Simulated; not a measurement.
# ZrTiGe4: what a guessed cell relaxes into, part 3 of 4

Aim: relax a trial structure of ZrTiGe4 and see where it ends.

DFT PBE, scalar-relativistic, plane waves, PAW. The steps go on from the part before.

### Step 5. Full relaxation

The end of the coarse run is made exact in the group found at a tolerance of 0.06 Å and reduced to its primitive cell.

The input, input.yaml:

```yaml
crystal:
  lattice:
    - [0.0, 4.4413490645, 4.5084717914]
    - [2.5936142852, 0.0, 4.5084717914]
    - [2.5936142852, 4.4413490645, 0.0]
  atoms:
    - { symbol: Zr, position: [0.75, 0.75, 0.75] }
    - { symbol: Ti, position: [0.5, 0.5, 0.5] }
    - { symbol: Ge, position: [0.082377194, 0.417622806, 0.082377194] }
    - { symbol: Ge, position: [0.164902157, 0.835097843, 0.164902157] }
    - { symbol: Ge, position: [0.835097843, 0.164902157, 0.835097843] }
    - { symbol: Ge, position: [0.417622806, 0.082377194, 0.417622806] }
basis:
  ecutwfc: 420
kpoints:
  mp_grid: { grid: [10, 10, 10] }
hamiltonian:
  xc: pbe
scf:
  occupations: { method: gaussian, width: 0.1 }
output:
  forces: true
  stress: true
  eigenvalues: true
  write_density: true
  write_potential: true
  elf: true
  volumetric_format: npy
relax:
  adjacent_minimum: "off"
  f_tol: 0.01
  max_steps: 80
  cell: { stress_tol: 0.05 }
```

Launch:

```sh
dft run input.yaml --threads 1 --pin off --max-ram 2560MiB --backend cpu --events-out ev --progress --plain --runs-dir out
```

The program printed:

```text
Warning: RAYON_NUM_THREADS=1 ignored (pool sized by the plan → 1); use --threads N
Engine: dft, x86_64-unknown-linux-gnu
Pseudopotentials: kind: paw
Pseudopotential: Zr, paw, valence charge 12, recommended cutoff 420 eV (normal), Zr.paw
Pseudopotential: Ti, paw, valence charge 12, recommended cutoff 420 eV (normal), Ti.paw
Pseudopotential: Ge, paw, valence charge 14, recommended cutoff 420 eV (normal), Ge.paw
Functional definition: PBE
  parameter kappa = 0.804
  parameter beta = 0.06672455060314922
  exchange = pbe_x(kappa = kappa, mu = beta*pi^2/3)
  correlation = pbe_c(beta = beta)
Crystal: 6 atoms, lattice volume = 103.867 Å³
Basis set: ecut = 420 eV, 2049 PW (Γ), exchange–correlation on 90×72×72 points (8 copies of the dense FFT grid, shifted against one another)
Bands: 48, of which v1, the nominal top of the filled ones, is band 40 counted from 1 (39 counted from 0)
Symmetry: 4 space group operations
Space group: F222 (ITA 22), of the structure as read, at distance tolerance 4.7e-5 Å
k-points: 171 of 1000 (time reversal used)
Non-local potential: Zr, projectors of the file, l = 0: 3, l = 1: 2, l = 2: 2, l = 3: 2
Non-local potential: Ti, projectors of the file, l = 0: 3, l = 1: 2, l = 2: 3, l = 3: 1
Non-local potential: Ge, projectors of the file, l = 0: 2, l = 1: 2, l = 2: 3, l = 3: 1
PAW form: soft (Blöchl's): semilocal exchange-correlation on the pseudo side does not see the compensation charge
PAW one-centre angular grid: Zr, 590 points (default); XC on 64 Gauss nodes
PAW one-centre angular grid: Ti, 590 points (default); XC on 64 Gauss nodes
PAW one-centre angular grid: Ge, 590 points (default); XC on 64 Gauss nodes
Initial density: superposition of atomic densities (neutral atoms: chi_scale 0, normalization atom), corrected by the library's trained network
Initial wavefunctions: pseudopotential atomic-orbital guess
Functional: x = pbe(κ = 0.804, μ = 0.2195149727645171), c = pbe(β = 0.06672455060314922)
SCF iter   1: F=—  HF=-23866.235059 eV  |F-HF|=—  |Δ(HF+E_count)|=         —  Δρ=4.75e-3  dr2=3.87e-2  ethr=1.77e-3  ⟨swp⟩=6.0  Hψ=33290  notcnv=0  defer=8
preconditioner: auto → Kerker (q_TF=auto, 2.612 Å⁻¹)  [metal: Δε(μ)=0.008 eV  Ē_g=19.781 eV  σ=0.100 eV  W_gap=0.04  n_scr=34 (ndim 8)  ℏωp=30.5 eV  f_vac=0.000  D(μ)=2.05/eV (n_scr^D=12)]
SCF iter   2: F=—  HF=-23866.233617 eV  |F-HF|=—  |Δ(HF+E_count)|=   1.44e-3  Δρ=2.54e-3  dr2=1.17e-2  ethr=4.84e-5  ⟨swp⟩=1.0  Hψ=9576  notcnv=0  defer=8
SCF iter   3: F=—  HF=-23866.233082 eV  |F-HF|=—  |Δ(HF+E_count)|=   5.35e-4  Δρ=3.63e-4  dr2=2.25e-4  ethr=1.46e-5  ⟨swp⟩=1.9  Hψ=8394  notcnv=0  defer=8
SCF iter   4: F=—  HF=-23866.233057 eV  |F-HF|=—  |Δ(HF+E_count)|=   2.44e-5  Δρ=1.29e-4  dr2=1.71e-5  ethr=2.81e-7  ⟨swp⟩=2.0  Hψ=13680  notcnv=0  defer=8
SCF iter   5: F=—  HF=-23866.233036 eV  |F-HF|=—  |Δ(HF+E_count)|=   2.14e-5  Δρ=5.50e-5  dr2=4.37e-6  ethr=2.13e-8  ⟨swp⟩=2.0  Hψ=13726  notcnv=0  defer=8
SCF iter   6: F=—  HF=-23866.233035 eV  |F-HF|=—  |Δ(HF+E_count)|=   4.25e-7  Δρ=1.13e-5  dr2=1.84e-7  ethr=5.46e-9  ⟨swp⟩=2.0  Hψ=9584  notcnv=0  defer=8
SCF iter   7: F=-23866.233035 eV  HF=-23866.233035 eV  |F-HF|=2.65e-9  |Δ(HF+E_count)|=   7.92e-9  Δρ=2.77e-6  dr2=8.72e-9  ethr=1.25e-10  ⟨swp⟩=10.8  Hψ=49483  notcnv=0
SCF 1 converged in 7 iterations: F = -23866.233035 eV  dr2 = 8.72e-9
relax step   1: F+E_penalty+E_count = -23866.23303547 eV  Δ(F+E_penalty+E_count) = +0.000e0 eV  max|allowed force component| = 7.842e-2 eV/Å  Δτ_max = 0.0000 Å  P = +0.204 GPa  Ω = 103.867 Å³  (7 SCF iters, dr2 threshold 1.00e-7 eV, accepted)
Crystal: 6 atoms, lattice volume = 103.783 Å³
Basis set: ecut = 420 eV, 2041 PW (Γ), exchange–correlation on 90×72×72 points (8 copies of the dense FFT grid, shifted against one another)
Initial density: handed on by an earlier stage of this run
Initial wavefunctions: those handed on with the density
iter 1 solved again at ethr=2.64e-6 eV; its pass at ethr=3.10e-3 eV (dr2=2.11e-3 eV) is discarded
SCF iter   1: F=—  HF=-23866.235936 eV  |F-HF|=—  |Δ(HF+E_count)|=         —  Δρ=1.50e-3  dr2=2.20e-3  ethr=2.64e-6  ⟨swp⟩=2.1  Hψ=34965  notcnv=0
preconditioner: auto → Kerker (q_TF=auto, 2.612 Å⁻¹)  [metal: Δε(μ)=0.007 eV  Ē_g=19.825 eV  σ=0.100 eV  W_gap=0.04  n_scr=34 (ndim 8)  ℏωp=30.5 eV  f_vac=0.000  D(μ)=1.96/eV (n_scr^D=12)]
SCF iter   2: F=—  HF=-23866.235571 eV  |F-HF|=—  |Δ(HF+E_count)|=   3.64e-4  Δρ=8.67e-4  dr2=8.19e-4  ethr=2.64e-6  ⟨swp⟩=1.0  Hψ=8209  notcnv=0
SCF iter   3: F=—  HF=-23866.235369 eV  |F-HF|=—  |Δ(HF+E_count)|=   2.02e-4  Δρ=1.32e-4  dr2=1.99e-5  ethr=1.02e-6  ⟨swp⟩=2.0  Hψ=9513  notcnv=0
SCF iter   4: F=—  HF=-23866.235358 eV  |F-HF|=—  |Δ(HF+E_count)|=   1.15e-5  Δρ=5.23e-5  dr2=2.36e-6  ethr=2.49e-8  ⟨swp⟩=2.0  Hψ=13665  notcnv=0
iter 5 did not close the SCF: its close was put off for the readings that it lacked (scf_convergence_deferred on its scf_iter line)
SCF iter   5: F=-23866.235356 eV  HF=-23866.235356 eV  |F-HF|=1.06e-7  |Δ(HF+E_count)|=   2.30e-6  Δρ=2.05e-5  dr2=3.95e-7  ethr=2.96e-9  ⟨swp⟩=2.0  Hψ=13639  notcnv=0
SCF iter   6: F=-23866.235356 eV  HF=-23866.235356 eV  |F-HF|=1.36e-8  |Δ(HF+E_count)|=  9.17e-10  Δρ=3.75e-6  dr2=1.78e-8  ethr=4.93e-10  ⟨swp⟩=5.9  Hψ=47467  notcnv=0
SCF 2 converged in 6 iterations: F = -23866.235356 eV  dr2 = 1.78e-8
relax step   2: F+E_penalty+E_count = -23866.23535569 eV  Δ(F+E_penalty+E_count) = -2.320e-3 eV  max|allowed force component| = 2.503e-2 eV/Å  Δτ_max = 0.0198 Å  P = +0.020 GPa  Ω = 103.783 Å³  energy of the carried Pulay correction = +1.773e-5 eV  (6 SCF iters, dr2 threshold 6.00e-7 eV, accepted)
Crystal: 6 atoms, lattice volume = 103.993 Å³
iter 1 solved again at ethr=4.45e-7 eV; its pass at ethr=3.10e-3 eV (dr2=3.56e-4 eV) is discarded
SCF iter   1: F=—  HF=-23866.236588 eV  |F-HF|=—  |Δ(HF+E_count)|=         —  Δρ=5.69e-4  dr2=3.97e-4  ethr=4.45e-7  ⟨swp⟩=2.2  Hψ=34650  notcnv=0
preconditioner: auto → Kerker (q_TF=auto, 2.612 Å⁻¹)  [metal: Δε(μ)=0.010 eV  Ē_g=19.820 eV  σ=0.100 eV  W_gap=0.06  n_scr=34 (ndim 8)  ℏωp=30.5 eV  f_vac=0.000  D(μ)=1.97/eV (n_scr^D=12)]
SCF iter   2: F=—  HF=-23866.236503 eV  |F-HF|=—  |Δ(HF+E_count)|=   8.47e-5  Δρ=3.25e-4  dr2=1.43e-4  ethr=4.45e-7  ⟨swp⟩=1.0  Hψ=8211  notcnv=0
SCF iter   3: F=—  HF=-23866.236462 eV  |F-HF|=—  |Δ(HF+E_count)|=   4.11e-5  Δρ=6.85e-5  dr2=5.49e-6  ethr=1.79e-7  ⟨swp⟩=2.3  Hψ=11037  notcnv=0
SCF iter   4: F=—  HF=-23866.236460 eV  |F-HF|=—  |Δ(HF+E_count)|=   2.08e-6  Δρ=2.50e-5  dr2=5.53e-7  ethr=6.86e-9  ⟨swp⟩=2.0  Hψ=13683  notcnv=0
iter 5 did not close the SCF: its close was put off for the readings that it lacked (scf_convergence_deferred on its scf_iter line)
SCF iter   5: F=-23866.236460 eV  HF=-23866.236460 eV  |F-HF|=1.32e-8  |Δ(HF+E_count)|=   3.29e-7  Δρ=8.65e-6  dr2=6.08e-8  ethr=6.91e-10  ⟨swp⟩=2.0  Hψ=13504  notcnv=0
SCF iter   6: F=-23866.236460 eV  HF=-23866.236460 eV  |F-HF|=3.14e-9  |Δ(HF+E_count)|=   4.93e-9  Δρ=1.37e-6  dr2=2.45e-9  ethr=7.61e-11  ⟨swp⟩=5.0  Hψ=51084  notcnv=0
SCF 3 converged in 6 iterations: F = -23866.236460 eV  dr2 = 2.45e-9
relax step   3: F+E_penalty+E_count = -23866.23645964 eV  Δ(F+E_penalty+E_count) = -1.104e-3 eV  max|allowed force component| = 1.646e-2 eV/Å  Δτ_max = 0.0026 Å  P = -0.116 GPa  Ω = 103.993 Å³  energy of the carried Pulay correction = -2.622e-5 eV  (6 SCF iters, dr2 threshold 6.00e-7 eV, accepted)
[... 11 lines left out ...]
relax step   4: F+E_penalty+E_count = -23866.23640596 eV  Δ(F+E_penalty+E_count) = +5.368e-5 eV  max|allowed force component| = 3.284e-2 eV/Å  Δτ_max = 0.0077 Å  P = +0.062 GPa  Ω = 103.817 Å³  energy of the carried Pulay correction = +1.048e-5 eV  (6 SCF iters, dr2 threshold 9.17e-8 eV, rejected (line search))
[... 11 lines left out ...]
relax step   5: F+E_penalty+E_count = -23866.23659550 eV  Δ(F+E_penalty+E_count) = -1.359e-4 eV  max|allowed force component| = 2.159e-4 eV/Å  Δτ_max = 0.0024 Å  P = -0.005 GPa  Ω = 103.884 Å³  energy of the carried Pulay correction = -3.443e-6 eV  (7 SCF iters, accepted)
Initial wavefunctions: pseudopotential atomic-orbital guess (no wavefunctions were taken with the density)
iter 1 solved again at ethr=1.02e-8 eV; its pass at ethr=3.10e-3 eV (dr2=8.13e-6 eV) is discarded
SCF iter   1: F=—  HF=-23866.236396 eV  |F-HF|=—  |Δ(HF+E_count)|=         —  Δρ=2.51e-4  dr2=1.34e-6  ethr=1.02e-8  ⟨swp⟩=3.0  Hψ=55344  notcnv=0
preconditioner: auto → Kerker (q_TF=auto, 2.612 Å⁻¹)  [metal: Δε(μ)=0.010 eV  Ē_g=19.819 eV  σ=0.100 eV  W_gap=0.05  n_scr=34 (ndim 8)  ℏωp=30.5 eV  f_vac=0.000  D(μ)=1.97/eV (n_scr^D=12)]
SCF iter   2: F=—  HF=-23866.236543 eV  |F-HF|=—  |Δ(HF+E_count)|=   1.47e-4  Δρ=1.27e-4  dr2=3.46e-7  ethr=1.68e-9  ⟨swp⟩=1.0  Hψ=8208  notcnv=0
iter 3 did not close the SCF: its close was put off for the readings that it lacked (scf_convergence_deferred on its scf_iter line)
SCF iter   3: F=-23866.236597 eV  HF=-23866.236597 eV  |F-HF|=3.64e-12  |Δ(HF+E_count)|=   5.33e-5  Δρ=2.49e-7  dr2=4.22e-11  ethr=4.32e-10  ⟨swp⟩=1.0  Hψ=8208  notcnv=0
iter 4 did not close the SCF: its close was put off for the readings that it lacked (scf_convergence_deferred on its scf_iter line)
SCF iter   4: F=-23866.236597 eV  HF=-23866.236597 eV  |F-HF|=2.55e-11  |Δ(HF+E_count)|=  1.27e-10  Δρ=1.09e-7  dr2=1.12e-11  ethr=1.00e-12  ⟨swp⟩=2.5  Hψ=15021  notcnv=0
iter 5 did not close the SCF: its close was put off for the readings that it lacked (scf_convergence_deferred on its scf_iter line)
SCF iter   5: F=-23866.236597 eV  HF=-23866.236597 eV  |F-HF|=3.64e-12  |Δ(HF+E_count)|=  1.09e-11  Δρ=5.54e-8  dr2=4.00e-12  ethr=1.00e-12  ⟨swp⟩=1.0  Hψ=8208  notcnv=0
iter 6 did not close the SCF: its close was put off for the readings that it lacked (scf_convergence_deferred on its scf_iter line)
SCF iter   6: F=-23866.236597 eV  HF=-23866.236597 eV  |F-HF|=7.28e-12  |Δ(HF+E_count)|=    0.00e0  Δρ=1.48e-8  dr2=3.61e-13  ethr=1.00e-12  ⟨swp⟩=1.0  Hψ=8208  notcnv=0
SCF iter   7: F=-23866.236597 eV  HF=-23866.236597 eV  |F-HF|=3.64e-12  |Δ(HF+E_count)|=    0.00e0  Δρ=2.96e-9  dr2=1.72e-14  ethr=1.00e-12  ⟨swp⟩=3.0  Hψ=27101  notcnv=0
SCF 6 converged in 7 iterations: F = -23866.236597 eV  dr2 = 1.72e-14
relax step   6: F+E_penalty+E_count = -23866.23659672 eV  Δ(F+E_penalty+E_count) = -1.218e-6 eV  max|allowed force component| = 2.133e-4 eV/Å  Δτ_max = 0.0000 Å  P = -0.005 GPa  Ω = 103.884 Å³  stress off target by 6.30e-3 GPa  SCF on the basis re-selected at this cell (its energy is not comparable with the rows above)  (7 SCF iters)
basis re-selected at this cell: Δ(F+E_penalty+E_count) = -1.218e-6 eV, ΔP = +0.000 GPa vs the last step (what re-selecting the basis moved, of the pressure what is left beyond the Pulay correction that the steps carried, after the strain that the cell walked since its last selection, with what the two solves' SCF thresholds leave and, on support functions, any second-order correction that the steps lacked; it is no measure of the basis error at this ecutwfc). This SCF's stress stands 6.30e-3 GPa from its target on what of the cell is left free (relax.cell.stress_tol is 5.00e-2 GPa) and its largest allowed force component is 2.13e-4 eV/Å (relax.f_tol is 1.00e-2 eV/Å): within both
SCF converged after 7 iterations
Free energy (F): -23866.236597 eV
Harris-Foulkes:  -23866.236597 eV  (|F-HF|=3.64e-12)
Internal energy: -23866.226765 eV  (E = F + TS)
E sigma→0 (E₀):  -23866.231681 eV
Entropy (-TS):   -0.009832 eV (-1.639 meV/atom)
Fermi energy:    13.451827 eV
--- Per-component energies (eV) ---
  E_band       = -564.950649
  E_kinetic    = 1054.629856
  E_local      = -9625.619403  (includes V_loc(G=0)·N_el)
  E_nonlocal   = 1758.894781
  E_hartree    = 4160.332121
  E_xc         = -565.255913
  E_vxc        = -576.621329  (∫ρ·V_xc dr)
  E_paw        = -12077.987902  (= ΣΔE_a)
  E_vpaw       = -1496.900319  (= ΣTr[D̂ρ^β])
  E_aug_tail   = 0.001527  (compensation charges beyond the density's cutoff)
  E_ewald      = -8571.221830
  E_smearing   = -0.009832  (= −TS)
  E_closure    = 0.000000  (closes the sum)
  Σ components = -23866.236597   (vs F -23866.236597, Δ=0.00e0)
--- Forces (eV/Å), atoms counted from 1 ---
  atom   1  Zr     0.00000000     0.00000000     0.00000000
  atom   2  Ti     0.00000000     0.00000000     0.00000000
  atom   3  Ge     0.00000000     0.00021335     0.00000000
  atom   4  Ge     0.00000000     0.00010968     0.00000000
  atom   5  Ge    -0.00000000    -0.00010968     0.00000000
  atom   6  Ge     0.00000000    -0.00021335     0.00000000
  max |Σ_I F_I| component: 4.16e-17 eV/Å
--- Stress (GPa, compression-positive) ---
       -0.004719       0.000000       0.000000
        0.000000      -0.004386       0.000000
        0.000000       0.000000      -0.006300
  P = ⅓ Tr σ = -0.0051 GPa (-0.051 kbar)
--- Band table (eV; the first three rows and the last of 171) ---
  k-point 0: bands = ["-43.4041", "-34.9613", "-19.6867", "-19.6844", "-19.6636", "-13.1182", "-13.1052", "-13.0979", "-10.8989", "-10.8787", "-10.8403", "-10.8397", "-10.8131", "-10.8068", "-10.8030", "-10.8020", "-10.7935", "-10.7855", "-10.7650", "-10.7501", "-10.7497", "-10.7490", "-10.7419", "-10.7388", "-10.7326", "-10.7255", "-10.7205", "-10.6909", "1.2203", "6.0293", "6.3371", "8.2763", "8.7412", "9.0553", "9.9944", "11.3756", "11.5251", "11.5480", "12.0397", "12.3756", "12.5893", "15.2928", "15.5326", "15.9063", "16.2609", "17.0557", "17.2581", "17.3373"]
  k-point 1: bands = ["-43.4041", "-34.9613", "-19.6867", "-19.6845", "-19.6637", "-13.1204", "-13.1063", "-13.0966", "-10.8989", "-10.8802", "-10.8391", "-10.8361", "-10.8180", "-10.8093", "-10.8022", "-10.7991", "-10.7943", "-10.7842", "-10.7659", "-10.7518", "-10.7486", "-10.7469", "-10.7426", "-10.7395", "-10.7328", "-10.7230", "-10.7207", "-10.6921", "1.3141", "5.9339", "6.2130", "7.7487", "9.0338", "9.4384", "10.0887", "11.1157", "11.3812", "11.7495", "12.2506", "12.3889", "12.5848", "15.2041", "15.5352", "15.9359", "16.2303", "16.7364", "16.9667", "17.4868"]
  k-point 2: bands = ["-43.4040", "-34.9612", "-19.6867", "-19.6849", "-19.6641", "-13.1260", "-13.1082", "-13.0946", "-10.8982", "-10.8825", "-10.8418", "-10.8309", "-10.8203", "-10.8139", "-10.8026", "-10.7969", "-10.7919", "-10.7814", "-10.7666", "-10.7544", "-10.7480", "-10.7464", "-10.7441", "-10.7376", "-10.7322", "-10.7212", "-10.7185", "-10.6954", "1.5891", "5.6720", "5.8460", "7.2675", "9.1821", "9.7979", "10.3991", "10.8748", "11.5376", "11.8935", "12.3706", "12.4985", "12.8724", "14.9466", "15.4636", "15.7820", "16.2200", "16.3403", "16.7454", "17.4080"]
  k-point 170: bands = ["-43.4040", "-34.9609", "-19.6861", "-19.6856", "-19.6663", "-13.1537", "-13.1184", "-13.0887", "-10.8896", "-10.8889", "-10.8514", "-10.8470", "-10.8024", "-10.8015", "-10.7815", "-10.7773", "-10.7766", "-10.7764", "-10.7701", "-10.7634", "-10.7423", "-10.7423", "-10.7412", "-10.7330", "-10.7318", "-10.7299", "-10.7237", "-10.7203", "2.8968", "3.0603", "7.1486", "7.2388", "8.9853", "9.0551", "10.6532", "10.8117", "11.9272", "12.1132", "12.6067", "12.8143", "14.3144", "14.4043", "16.0658", "16.1349", "16.3450", "16.3704", "16.4875", "16.5722"]
--- Relaxed structure (5 steps of the walk, 4 accepted, 1 SCFs on fresh bases) ---
  F+E_penalty+E_count = -23866.23659672 eV   max|allowed force component| = 2.133e-4 eV/Å   (the final SCF, on the basis selected at the relaxed cell)
  cell:  # Å, volume = 103.8839 Å³
    - [0.0, 4.4284182035423845, 4.526229049583472]
    - [2.591393017662822, 0.0, 4.526229049583472]
    - [2.591393017662822, 4.4284182035423845, 0.0]
  atoms:
    - { symbol: Zr, position: [0.7500000000000001, 0.7499999999999999, 0.75] }
    - { symbol: Ti, position: [0.5, 0.5, 0.5] }
    - { symbol: Ge, position: [0.08430449571204923, 0.41569550428795077, 0.08430449571204923] }
    - { symbol: Ge, position: [0.1634723018384981, 0.836527698161502, 0.16347230183849804] }
    - { symbol: Ge, position: [0.836527698161502, 0.16347230183849804, 0.836527698161502] }
    - { symbol: Ge, position: [0.4156955042879508, 0.08430449571204918, 0.4156955042879509] }
```

It took 9.6 min on 1 thread of Intel Xeon at 2.70GHz, shared host; peak memory 0.9 GiB.

The steps of the relaxation:

```csv
step,E - E(step 1) (eV/cell),largest force component (eV/Å),pressure (GPa),volume (Å³)
1,0.0000,0.0784,0.20,103.87
2,-0.0023,0.0250,0.02,103.78
3,-0.0034,0.0165,-0.12,103.99
4,-0.0034,0.0328,0.06,103.82
5,-0.0036,0.0002,-0.01,103.88
6,-0.0036,0.0002,-0.01,103.88
```

Step 1 is the start. Step 6 repeats the geometry before it on a plane-wave basis chosen anew for that cell, so its energy need not be comparable with the rows above. Step 4 was tried and not accepted.

Lengths and angles in the start's conventional setting:

|  | before | after | change |
| --- | --- | --- | --- |
| a (Å) | 5.187 | 5.183 | -0.1 % |
| b (Å) | 8.883 | 8.857 | -0.3 % |
| c (Å) | 9.017 | 9.052 | +0.4 % |
| volume (Å³/atom) | 17.31 | 17.31 | 0.0 % |
| shortest distance (Å) | 2.702 | 2.700 | 0.0 % |
| space group (0.01 Å) | F222 | F222 | same |

The run keeps the 4 symmetry operations of the start, so it could not have lowered the symmetry.

The maps below are laid out on this run's own conventional cell (a, b, c = 5.183, 8.857, 9.052 Å).

Density in a lattice plane of the grid's cell (edges 8.86 and 9.05 Å, at 0.000 of the third edge), which holds Ti and Ge.

Ten even steps from '0' (0.11 e/Å³) to '9' (49.81 e/Å³):
```
000010000000100000001000
000000000000000000000000
000000000000000000000000
000000000000000000000000
000000000000000000000000
000000000000000000000000
000000000000000000000000
000000000000000000000000
100000001000000010000000
210000029300000392000001
100000001000000010000000
000000000000000000000000
000000000000000000000000
000000000000000000000000
000000000000000000000000
000000000000000000000000
000000000000000000000000
000000000000000000000000
000010000000100000001000
000392000001210000029300
```
Columns run along the first of these edges and rows up along the second, over one cell in 24 and 20 even steps from the bottom left corner. Atoms in the plane (fractional): Ti at (0.00, 0.50), Ti at (0.50, 0.00), Ge at (0.16, 0.00), Ge at (0.66, 0.50), Ge at (0.34, 0.50), Ge at (0.84, 0.00).

ELF in the same plane.

Ten even steps from ' ' (0.00) to '@' (0.63):
```
==++++--..--**%%**..++@@%%@@++..**%%**--..--++++
::==**######%%##++--::::--::::--++##%%######**==
..::++##%%**====++##**==--==**##++====**%%##++::
::--++**++--::::++%%%%##**##%%%%++::::--++**++--
++**####++::..::++####**++**####++::..::++####**
**##%%%%++::::--++**++--::--++**++--::::++%%%%##
--==**##++====**%%##++::..::++##%%**====++##**==
--::::--++##%%######**==::==**######%%##++--::::
%%@@++..**%%**--..--++++==++++::..--**%%**..++@@
  **##..**%%++..    ==++++++==    ..++%%**..##**
%%@@++..**%%**--..--++++==++++--..--**%%**..++@@
--::::--++##%%######**==::==**######%%##++--::::
--==**##++====**%%##++::..::++##%%**====++##**==
**##%%%%++::::--++**++--::--++**++--::::++%%%%##
++**####++::..::++####**++**####++::..::++####**
::--++**++--::::++%%%%##**##%%%%++::::--++**++--
..::++##%%**====++##**==--==**##++====**%%##++::
::==**######%%##++--::::--::::--++##%%######**==
==++++::..--**%%**..++@@%%@@++..**%%**--..--++++
++++==    ..++%%**..##**  **##..**%%++..    ==++
```
Columns run along the first of these edges and rows up along the second, over one cell in 24 and 20 even steps from the bottom left corner. Atoms in the plane (fractional): Ti at (0.00, 0.50), Ti at (0.50, 0.00), Ge at (0.16, 0.00), Ge at (0.66, 0.50), Ge at (0.34, 0.50), Ge at (0.84, 0.00).

Both are smooth fields of the valence electrons: close to the nuclei they are not physical.

Maxima of ELF outside the ion cores: 0.61 beside Ge, off the lines to its neighbours, 1.3 Å from Ge; 0.56 on the Ge–Ge line, 1.4 Å from Ge.

(Continued in part 4 of 4.)
